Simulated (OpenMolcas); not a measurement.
# Re⁴⁺ among point charges: CASSCF and CASPT2 levels and susceptibility

How does a field of 6 point charges split the states of Re⁴⁺, and what χT follows?

Program: OpenMolcas 26.06. Level of theory: state-averaged CASSCF and CASPT2, spin-orbit coupling by RASSI with atomic mean-field integrals. These are calculated values, not measurements, unless marked.

## (1) What is computed

- Species: Re⁴⁺ (rhenium, Z = 75, 71 electrons)
- Basis: ANO-RCC-VDZP [7s6p4d2f1g], 68 functions
- Scalar Hamiltonian: DKH2, point nucleus
- Inactive shells: 1s 2s 2p 3s 3p 3d 4s 4p 4d 4f 5s 5p
- Active space: 3 electrons in 5 orbitals (5d)
- Some configurations of this space: 5d3
- Orbitals: optimised for each spin and parity, averaged over all roots

Outer shells as boxes (Hund's rule):

5d3
```
5d [↑ ][↑ ][↑ ][  ][  ]
```

The ion sits among 6 point charges of -1.7 e arranged as a trigonal prism (D3h), 2.13 Å from the ion, with a polar angle of 50.6° against the regular 49.1°.

The work runs as a chain of OpenMolcas steps in one folder; each step below is one input file. Labels, J, g values, rates, χT and fits are worked out afterwards by a script from the matrices that RASSI stores.

## (2) Basis and integrals

Contents of a.inp:

```
&GATEWAY
Coord
1

Re 0.0 0.0 0.0
Basis=ANO-RCC-VDZP
Group=NoSym
NoMove
AngMom=0.0 0.0 0.0
AMFI
XField
6 Angstrom 0
1.645285 0.000000 1.352751 -1.700000
-0.822643 1.424859 1.352751 -1.700000
-0.822643 -1.424859 1.352751 -1.700000
1.645285 0.000000 -1.352751 -1.700000
-0.822643 1.424859 -1.352751 -1.700000
-0.822643 -1.424859 -1.352751 -1.700000
&SEWARD
```

The run is started by

```sh
OMP_NUM_THREADS=1 MOLCAS_MEM=1689 MOLCAS_PROJECT=a pymolcas a.inp > a.log
```

The program printed:

```text
Basis set label: RE.ANO-RCC...7S6P4D2F1G.

      Electronic valence basis set:
      ------------------
      Associated Effective Charge  75.000000 au
      Associated Actual Charge     75.000000 au
      Nuclear Model: Point charge

      Shell  nPrim  nBasis  Cartesian Spherical Contaminant
         s      24       7        X
         p      21       6        X
         d      15       4                 X
         f      11       2                 X
         g       4       1                 X
                  Relativistic Douglas-Kroll-Hess integrals:
                    - DKH order of Hamiltonian: 2
                    - DKH order of Properties : 0
                  Atomic mean-field integrals
```

## (3) Reference wave functions, quartets, 10 roots

Contents of a.inp:

```
&RASSCF
FileOrb=start.orb
Symmetry=1
Spin=4
nActEl=3 0 0
Inactive=34
Ras2=5
CIRoot=10 10 1
SDav=10
CIMx=300
Iter=120 100
PrWF=0.3
OrbListing=Nothing
MaxOrb=0
>>> COPY $Project.JobIph JOB001
```

The run is started by

```sh
OMP_NUM_THREADS=1 MOLCAS_MEM=1689 MOLCAS_PROJECT=a pymolcas a.inp > a.log
```

start.orb holds the contracted functions of the basis, ordered by shell, or the orbitals of the step before.

The program printed, cut to the lines that bear on the results:

```text
[...]
      Number of active orbitals                  5
[...]
      Spin quantum number                      1.5
[...]
      Active orbitals                            5
[...]
      Number of CSFs                            10
      Number of root(s) required                10
[...]
      Convergence after 10 iterations
[...]
      Natural orbitals and occupation numbers for root  1
      sym 1:   1.000000   0.037700   0.962300   0.037700   0.962300
      Natural orbitals and occupation numbers for root  2
      sym 1:   0.761934   0.761934   0.238066   0.238066   1.000000
      Natural orbitals and occupation numbers for root  3
      sym 1:   0.238069   0.238069   0.761931   0.761931   1.000000
::    RASSCF root number  1 Total energy: -16683.52024843
::    RASSCF root number  2 Total energy: -16683.49576787
::    RASSCF root number  3 Total energy: -16683.49576786
[...]
::    RASSCF root number  7 Total energy: -16683.46480621
::    RASSCF root number  8 Total energy: -16683.44072531
::    RASSCF root number  9 Total energy: -16683.44072527
::    RASSCF root number 10 Total energy: -16683.40298635
```

## (4) CASSCF: doublets, 40 roots

Contents of a.inp:

```
&RASSCF
FileOrb=start.orb
Symmetry=1
Spin=2
nActEl=3 0 0
Inactive=34
Ras2=5
CIRoot=40 40 1
SDav=40
CIMx=300
Iter=120 100
PrWF=0.3
OrbListing=Nothing
MaxOrb=0
>>> COPY $Project.JobIph JOB002
```

The run is started by

```sh
OMP_NUM_THREADS=1 MOLCAS_MEM=1689 MOLCAS_PROJECT=a pymolcas a.inp > a.log
```

The program printed, cut to the lines that bear on the results:

```text
[...]
      Number of active orbitals                  5
[...]
      Spin quantum number                      0.5
[...]
      Active orbitals                            5
[...]
      Number of CSFs                            40
      Number of root(s) required                40
[...]
      Convergence after  7 iterations
[...]
      Natural orbitals and occupation numbers for root  1
      sym 1:   0.987936   0.015920   1.012158   0.017243   0.966743
      Natural orbitals and occupation numbers for root  2
      sym 1:   0.991520   0.017243   0.965044   0.015920   1.010273
      Natural orbitals and occupation numbers for root  3
      sym 1:   0.055275   0.468952   0.947966   0.053429   1.474377
::    RASSCF root number  1 Total energy: -16683.45450239
::    RASSCF root number  2 Total energy: -16683.45450239
::    RASSCF root number  3 Total energy: -16683.44978872
[...]
::    RASSCF root number 27 Total energy: -16683.38690530
::    RASSCF root number 28 Total energy: -16683.37998505
::    RASSCF root number 29 Total energy: -16683.35969136
::    RASSCF root number 30 Total energy: -16683.35867789
```

## (5) RASSI: spin-orbit coupling between the states

Contents of a.inp:

```
&RASSI
NrOfJobIphs=2 10 40
1 2 3 4 5 6 7 8 9 10
1 2 3 4 5 6 7 8 9 10 11 12 13 14 15 16 17 18 19 20 21 22 23 24 25 26 27
28 29 30 31 32 33 34 35 36 37 38 39 40
IphNames
JOB001
JOB002
EJob
SpinOrbit
DIPRint=1.0
SOCoupling=1000.0
Subsets=2
Property=9
'ANGMOM' 1 'ANGMOM' 2 'ANGMOM' 3 'MLTPL  1' 1 'MLTPL  1' 2 'MLTPL  1' 3
'AMFI' 1 'AMFI' 2 'AMFI' 3
SOProperty=3
'ANGMOM' 1 'ANGMOM' 2 'ANGMOM' 3
```

The program printed, cut to the lines that bear on the results:

```text
SPIN-FREE ENERGIES:
  (Shifted by EMIN (a.u.) =     -16683.5202484311)
 SF State       Relative EMIN(au)   Rel lowest level(eV)    D:o, cm**(-1)      L_eff
     1             0.0000000000        0.0000000000              0.0000         2.9
     2             0.0244805632        0.6661500598           5372.8626         3.0
     3             0.0244805718        0.6661502950           5372.8645         3.0
     4             0.0309030554        0.8409149763           6782.4367         3.0
     5             0.0310578954        0.8451283883           6816.4201         3.0
     6             0.0554422155        1.5086595400          12168.1598         3.0
     7             0.0554422174        1.5086595928          12168.1602         3.0
    11             0.0657460414        1.7890409258          14429.5882         4.5
    12             0.0657460429        1.7890409672          14429.5885         4.5
    13             0.0704597097        1.9173063747          15464.1188         3.7
[...]
Eigenvalues of complex Hamiltonian:
   -----------------------------------
  (Shifted by EMIN (a.u.) =     -16683.5202484311)
 SO State       Relative EMIN(au)   Rel lowest level(eV)    D:o, cm**(-1)     J-value
     1            -0.0333412362        0.0000000000              0.0000         1.8
     2            -0.0333412362        0.0000000000              0.0000         1.8
     3            -0.0187980248        0.3957409427           3191.8660         1.5
     4            -0.0187980248        0.3957409427           3191.8660         1.5
     5            -0.0104246870        0.6235910723           5029.6012         2.1
     6            -0.0104246870        0.6235910723           5029.6012         2.1
     7             0.0049250258        1.0412780356           8398.4737         2.6
     8             0.0049250258        1.0412780356           8398.4737         2.6
     9             0.0079277679        1.1229868105           9057.4995         1.5
    10             0.0079277679        1.1229868105           9057.4995         1.5
    11             0.0184958164        1.4105580613          11376.9180         3.3
[...]
```

These steps: 15 s of run time, 1 thread of Arm Neoverse V1, shared host.

States without spin-orbit coupling:

```csv
state,degeneracy,E (cm-1),free-ion L (%)
4A2,1,0,F (93)
4E,2,5373,F (98)
4A1,1,6782,F (100)
4A2,1,6816,F (100)
4E,2,12168,F (100)
2E,2,14430,G (54)
2E,2,15464,G (66)
2A1,1,17203,G (59)
4E,2,17453,P (98)
2A2,1,18819,G (97)
2A1,1,18981,G (97)
2E,2,20097,G (93)
2A2,1,20219,P (65)
2E,2,21061,H (100)
2E,2,21812,P (64)
2A1,1,23551,H (98)
2A2,1,23641,H (98)
2E,2,24988,H (76)
2E,2,25256,H (56)
4A2,1,25736,P (93)
2E,2,27616,H (54)
2A1,1,28635,D (60)
2E,2,29209,F (28)
2E,2,29265,D (69)
```

With spin-orbit coupling:

```csv
E (cm-1),Degeneracy,Label,2S+1,g
0.0,2,E1/2,4,0.47 0.47 1.61
3192,2,E3/2,4,0.00 0.00 3.20
5030,2,E3/2,4,0.00 0.00 2.80
8398,2,E1/2,4,0.51 0.51 1.14
9057,2,E1/2,4,0.01 0.01 5.25
11377,2,E3/2,4,0.00 0.00 3.68
11994,2,E1/2,4,0.02 0.02 6.30
12267,2,E1/2,4,1.28 1.28 2.36
13395,2,E1/2,4,0.01 0.01 7.83
14485,2,E3/2,2,0.00 0.00 10.58
15900,2,E1/2,4,0.10 0.22 0.22
16875,2,E3/2,2,0.00 0.00 2.27
16909,2,E1/2,4,0.80 0.80 1.17
17117,2,E1/2,2,0.01 0.01 7.69
18824,2,E1/2,4,0.00 0.00 5.49
19288,2,E3/2,4,0.00 0.00 3.43
19774,2,E1/2,4,1.14 2.07 2.07
22423,2,E1/2,2,1.92 1.92 2.11
22462,2,E3/2,2,0.00 0.00 10.33
22497,2,E1/2,2,0.46 1.91 1.91
23775,2,E3/2,2,0.00 0.00 2.73
23820,2,E1/2,2,1.79 2.24 2.24
25006,2,E1/2,4,0.00 0.00 7.61
25678,2,E1/2,2,0.58 3.38 3.38
```

The table of states holds 24 of 33 computed; the rest, higher up, is left out. Labels of spin-orbit levels are those of the rotation subgroup (D3 for D3h). Principal g values are given for doublets only; a zero marks a field direction without first-order Zeeman splitting.

Powder χT (cm³ K/mol): 0.10 at 2 K, 0.10 at 5 K, 0.10 at 10 K, 0.10 at 20 K, 0.10 at 50 K, 0.11 at 100 K, 0.11 at 150 K, 0.12 at 200 K, 0.12 at 250 K, 0.13 at 300 K.

Orbitals of the lowest block (energies include the constant potential of the surroundings):

```csv
shell,space,energy (hartree),mean occupation,⟨r²⟩ (bohr²)
1s,inactive,-2642.0168,2.000,0.000416
2s,inactive,-462.9240,2.000,0.00679
2p,inactive,-405.5720,6.000,0.00563
3s,inactive,-108.8342,2.000,0.0443
3p,inactive,-91.5073,6.000,0.0450
3d,inactive,-71.0027,10.000,0.0377
4s,inactive,-23.2402,2.000,0.220
4p,inactive,-17.4230,6.000,0.248
4d,inactive,-9.8137,10.000,0.290
4f,inactive,-1.3422,14.000,0.403
5s,inactive,-2.8019,2.000,1.22
5p,inactive,-1.1893,6.000,1.60
5d,RAS2,,3.000,3.08
```

## (6) CASPT2: IPEA 0.25, imaginary shift 0.1 (closed shells correlated: 4f 5s 5p)

Contents of a.inp:

```
>>> COPY JOB001 $Project.JobIph
&CASPT2
Multistate=10 1 2 3 4 5 6 7 8 9 10
NoMult
Frozen=23
IPEA=0.25
Imaginary=0.1
MaxIter=60
WThr=0.0 0.3 0.05
PrWF=0.5
NoMix
>>> COPY JOB002 $Project.JobIph
&CASPT2
Multistate=40 1 2 3 4 5 6 7 8 9 10 11 12 13 14 15 16 17 18 19 20 21 22
23 24 25 26 27 28 29 30 31 32 33 34 35 36 37 38 39 40
NoMult
Frozen=23
IPEA=0.25
Imaginary=0.1
MaxIter=60
WThr=0.0 0.3 0.05
PrWF=0.5
NoMix
```

The program printed:

```text
Orbital specifications:
      -----------------------

      Symmetry species                           1
                                                 a
      Frozen orbitals                           23
      Inactive orbitals                         11
      Active orbitals                            5
      Secondary orbitals                        29
      Deleted orbitals                           0
      Number of basis functions                 68
Type of calculation                        SS-CASPT2
      Fock operator                              state-specific
      IPEA shift                                 0.25
      Real shift                                 0.00
      Imaginary shift                            0.10
      The input orbitals will be transformed to quasi-canonical
Reference energy:      -16683.5202484311
      E2 (Non-variational):      -0.7346930160
      Shift correction:          -0.0001004298
      E2 (Variational):          -0.7347934458
      Total energy:          -16684.2550418769
      Residual norm:              0.0000000890
      Reference weight:           0.93172
      Contributions to the CASPT2 correlation energy
      Active & Virtual Only:         -0.0094816075
      One Inactive Excited:          -0.1205883769
      Two Inactive Excited:          -0.6046230315
Reference energy:      -16683.4957678680
      E2 (Non-variational):      -0.7350065742
      Shift correction:          -0.0000998224
      E2 (Variational):          -0.7351063966
      Total energy:          -16684.2308742646
      Residual norm:              0.0000001425
      Reference weight:           0.93163
      Contributions to the CASPT2 correlation energy
      Active & Virtual Only:         -0.0093044460
      One Inactive Excited:          -0.1216031697
      Two Inactive Excited:          -0.6040989586
::    CASPT2 Root  1     Total energy: -16684.25504188
::    CASPT2 Root  2     Total energy: -16684.23087426
::    CASPT2 Root  3     Total energy: -16684.23087518
::    CASPT2 Root  4     Total energy: -16684.22495131
::    CASPT2 Root  5     Total energy: -16684.22490575
::    CASPT2 Root  6     Total energy: -16684.19841742
::    CASPT2 Root  7     Total energy: -16684.19782486
::    CASPT2 Root  8     Total energy: -16684.18248242
::    CASPT2 Root  9     Total energy: -16684.18248089
::    CASPT2 Root 10     Total energy: -16684.14318230
Orbital specifications:
      -----------------------

      Symmetry species                           1
                                                 a
      Frozen orbitals                           23
      Inactive orbitals                         11
      Active orbitals                            5
      Secondary orbitals                        29
      Deleted orbitals                           0
      Number of basis functions                 68
Type of calculation                        SS-CASPT2
      Fock operator                              state-specific
      IPEA shift                                 0.25
      Real shift                                 0.00
      Imaginary shift                            0.10
      The input orbitals will be transformed to quasi-canonical
Reference energy:      -16683.4545023898
      E2 (Non-variational):      -0.7386557059
      Shift correction:          -0.0001394683
      E2 (Variational):          -0.7387951742
      Total energy:          -16684.1932975640
      Residual norm:              0.0000000782
      Reference weight:           0.92925
      Contributions to the CASPT2 correlation energy
      Active & Virtual Only:         -0.0122736046
      One Inactive Excited:          -0.1213682832
      Two Inactive Excited:          -0.6050138181
Reference energy:      -16683.4545023883
      E2 (Non-variational):      -0.7385377198
      Shift correction:          -0.0001378776
      E2 (Variational):          -0.7386755974
      Total energy:          -16684.1931779857
      Residual norm:              0.0000000769
      Reference weight:           0.92936
      Contributions to the CASPT2 correlation energy
      Active & Virtual Only:         -0.0121394416
      One Inactive Excited:          -0.1213608895
      Two Inactive Excited:          -0.6050373888
::    CASPT2 Root  1     Total energy: -16684.19329756
::    CASPT2 Root  2     Total energy: -16684.19317799
::    CASPT2 Root  3     Total energy: -16684.18901578
::    CASPT2 Root  4     Total energy: -16684.18903536
::    CASPT2 Root  5     Total energy: -16684.18497016
::    CASPT2 Root  6     Total energy: -16684.17466117
::    CASPT2 Root  7     Total energy: -16684.17418144
::    CASPT2 Root  8     Total energy: -16684.16893714
::    CASPT2 Root  9     Total energy: -16684.16896176
::    CASPT2 Root 10     Total energy: -16684.17494145
::    CASPT2 Root 11     Total energy: -16684.16201789
::    CASPT2 Root 12     Total energy: -16684.16201790
::    CASPT2 Root 13     Total energy: -16684.16845540
::    CASPT2 Root 14     Total energy: -16684.16846249
::    CASPT2 Root 15     Total energy: -16684.15110797
::    CASPT2 Root 16     Total energy: -16684.15080869
::    CASPT2 Root 17     Total energy: -16684.14708736
::    CASPT2 Root 18     Total energy: -16684.14706028
::    CASPT2 Root 19     Total energy: -16684.14617485
::    CASPT2 Root 20     Total energy: -16684.14616724
::    CASPT2 Root 21     Total energy: -16684.13209174
::    CASPT2 Root 22     Total energy: -16684.13210751
::    CASPT2 Root 23     Total energy: -16684.13221709
::    CASPT2 Root 24     Total energy: -16684.13104011
::    CASPT2 Root 25     Total energy: -16684.13104219
::    CASPT2 Root 26     Total energy: -16684.13028703
::    CASPT2 Root 27     Total energy: -16684.13029787
::    CASPT2 Root 28     Total energy: -16684.12061787
::    CASPT2 Root 29     Total energy: -16684.10718448
::    CASPT2 Root 30     Total energy: -16684.10639597
```

This run: 19 s of run time, 1 thread of Arm Neoverse V1, shared host.

SS-CASPT2: lowest energy less the reference's lowest, -0.7348 hartree; reference weights 0.920 to 0.932.

States without spin-orbit coupling:

```csv
state,degeneracy,E (cm-1),free-ion L (%)
4A2,1,0,F (93)
4E,2,5304,F (98)
4A1,1,6604,F (100)
4A2,1,6614,F (100)
4E,2,12493,F (100)
2E,2,13564,G (54)
2E,2,14489,G (66)
2A1,1,15379,G (59)
4E,2,15925,P (98)
2A2,1,17580,P (65)
2A2,1,17642,G (97)
2A1,1,17747,G (97)
2E,2,18895,G (93)
2E,2,19003,P (64)
2E,2,20416,H (100)
2A1,1,22811,H (98)
2A2,1,22877,H (98)
2E,2,23696,H (76)
2E,2,23894,H (56)
4A2,1,24550,P (93)
2A1,1,26957,D (60)
2E,2,26983,H (54)
2E,2,27215,F (28)
2E,2,27379,D (69)
```

With spin-orbit coupling:

```csv
E (cm-1),Degeneracy,Label,2S+1,g
0,2,E1/2,4,0.38 0.38 1.58
3280,2,E3/2,4,0.00 0.00 2.88
5090,2,E3/2,4,0.00 0.00 3.14
8460,2,E1/2,4,0.50 0.50 1.26
9180,2,E1/2,4,0.01 0.01 5.21
11500,2,E3/2,4,0.00 0.00 3.69
12020,2,E1/2,4,0.05 0.05 6.28
12340,2,E1/2,4,1.70 1.70 2.34
13370,2,E1/2,4,0.05 0.05 7.74
14230,2,E3/2,2,0.00 0.00 10.49
14930,2,E1/2,4,1.44 2.62 2.62
16450,2,E3/2,2,0.00 0.00 2.49
16550,2,E1/2,4,0.28 1.34 1.34
16700,2,E1/2,2,0.01 0.01 7.61
18290,2,E1/2,4,0.96 1.93 1.93
18450,2,E3/2,4,0.00 0.00 3.29
18790,2,E1/2,4,0.02 0.02 5.39
21820,2,E1/2,2,0.14 0.14 5.52
22310,2,E3/2,4,0.00 0.00 10.42
22510,2,E1/2,4,0.13 0.13 8.06
22550,2,E1/2,2,1.82 2.12 2.12
23280,2,E3/2,2,0.00 0.00 2.67
23730,2,E1/2,4,0.00 0.00 7.60
24670,2,E1/2,2,0.73 3.44 3.44
```

Powder χT (cm³ K/mol): 0.09 at 2 K, 0.09 at 5 K, 0.09 at 10 K, 0.09 at 20 K, 0.09 at 50 K, 0.10 at 100 K, 0.10 at 150 K, 0.11 at 200 K, 0.12 at 250 K, 0.12 at 300 K.

## (7) The methods side by side

A. CASSCF
B. SS-CASPT2, IPEA 0.25, imaginary shift 0.1 (closed shells correlated: 4f 5s 5p)

```csv
method,ground state,first state of that spin (cm-1),first gap with spin-orbit (cm-1),χT at 300 K
A,4A2,4E 5373,3191.9,0.13
B,4A2,4E 5304,3282.6,0.12
```

## (8) What came out

| quantity | value |
| --- | --- |
| method | SS-CASPT2, IPEA 0.25, imaginary shift 0.1 (closed shells correlated: 4f 5s 5p) |
| spin-free ground state | 4A2, 1-fold in its orbital part |
| first state of the same spin within the active space | 4E at 5300 cm⁻¹ |
| lowest level | 2-fold E1/2, g = 0.38, 0.38, 1.58 |
| next level | 3282.6 cm⁻¹ |
| χT at 300 K | 0.12 cm³ K/mol |
| effective moment at 300 K | 0.99 μB |

Cost by method:

```csv
method,time of its own steps,time with the reference
A. CASSCF,15 s,15 s
"B. SS-CASPT2, IPEA 0.25, imaginary shift 0.1, +4f 5s 5p",19 s,33 s
```

Times are of one thread on a shared host.

What this shows: The spin-free ground state (4A2) comes to 93 % from free-ion F terms and keeps the highest spin of the shell. χT at 300 K is 0.12, against 1.88 cm³ K/mol for the spin alone, so spin-orbit coupling lowers it. CASPT2 does not keep the components of a term degenerate, and the means are used. The field of point charges can differ much from that of real complexes. Point charges carry no covalency, so the field is a model and not that of real ligands.
